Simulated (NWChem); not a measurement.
# CH3Br (bromomethane) at revTPSS/6-31G(d)/SBKJC-VDZ (core potential, spherical functions)

Wanted: the energy of CH3Br (bromomethane). 

The results are computed with NWChem 7.3.0.

**What was measured.**

From NIST CCCBDB, for the gas: dipole moment 1.81 D.

How close the calculation comes is told below.

## (1) The system as given

CH3Br: 5 atoms, total charge 0, spin state singlet. As SMILES, `CBr`. The shape is that of a PBE0-D4/def2-TZVP optimisation.

Bond lengths: C1–Br2 1.933 Å, C1–H3 1.086 Å, C1–H4 1.086 Å, C1–H5 1.086 Å. Angles: Br2–C1–H3 108.0°, Br2–C1–H4 108.0°, Br2–C1–H5 108.0°, H3–C1–H4 110.9°, H3–C1–H5 110.9°, H4–C1–H5 110.9°.

## (2) The energy at revTPSS/6-31G(d)/SBKJC-VDZ (core potential, spherical functions)

Contents of ch3br.nw:

```
start ch3br
title "CH3Br revTPSS"
memory stack 880 mb heap 220 mb global 1100 mb

geometry units angstroms noautosym nocenter noautoz
   C    -0.106300    0.123600    0.088400
   Br    1.001100   -1.164400   -0.833200
   H     0.516500    0.973700    0.351300
   H    -0.506300   -0.354100    0.978000
   H    -0.905000    0.421200   -0.584500
end

basis spherical bse
   * library 6-31G* except Br
   Br library SBKJC-VDZ
end

ecp bse
   Br library SBKJC-VDZ
end

dft
   xc mgga_x_revtpss mgga_c_revtpss
   mult 1
   grid medium
   convergence energy 1e-08
   direct
   maxiter 200
end

task dft energy
```

Started as:

```console
nwchem ch3br.nw > ch3br.out
```

The program printed:

```text
[...]
          Wavefunction type:  closed shell.
          No. of atoms     :     5
          No. of electrons :    16
[...]
          Charge           :     0
          Spin multiplicity:     1
[...]
          AO basis - number of functions:    28
[...]
              XC Information
              --------------
          Using LibXC version      7.1.2
                                    mgga_x_revtpss  1.000
                                    mgga_c_revtpss  1.000
[...]
 d= 0,ls=0.0,diis     1    -53.2371895689 -7.89D+01  2.73D-02  1.50D-01     0.4
[...]
 d= 0,ls=0.0,diis     8    -53.2638672441 -2.40D-10  6.00D-08  2.14D-12     2.2
         Total DFT energy =      -53.263867244137
      One electron energy =     -125.246742259787
           Coulomb energy =       55.475968481222
    Exchange-Corr. energy =       -9.111195818173
 Nuclear repulsion energy =       25.618102352600
[...]
```

Run time: 2.7 s. Hardware: 1 thread of AMD EPYC 7B13 (Zen 3), shared host; peak memory 0.11 GiB.

## (3) Results

Level: revTPSS/6-31G*/SBKJC-VDZ (core potential, spherical functions).

| quantity | value |
| --- | --- |
| total energy | -53.26387 Eh |
| dipole moment | 2.07 D |
| HOMO energy | -6.71 eV |
| LUMO energy | -0.41 eV |
| HOMO–LUMO gap | 6.30 eV |

What this shows: The measured dipole moment is 1.81 D (NIST CCCBDB); the computed value is 0.26 D (14 %) too high.
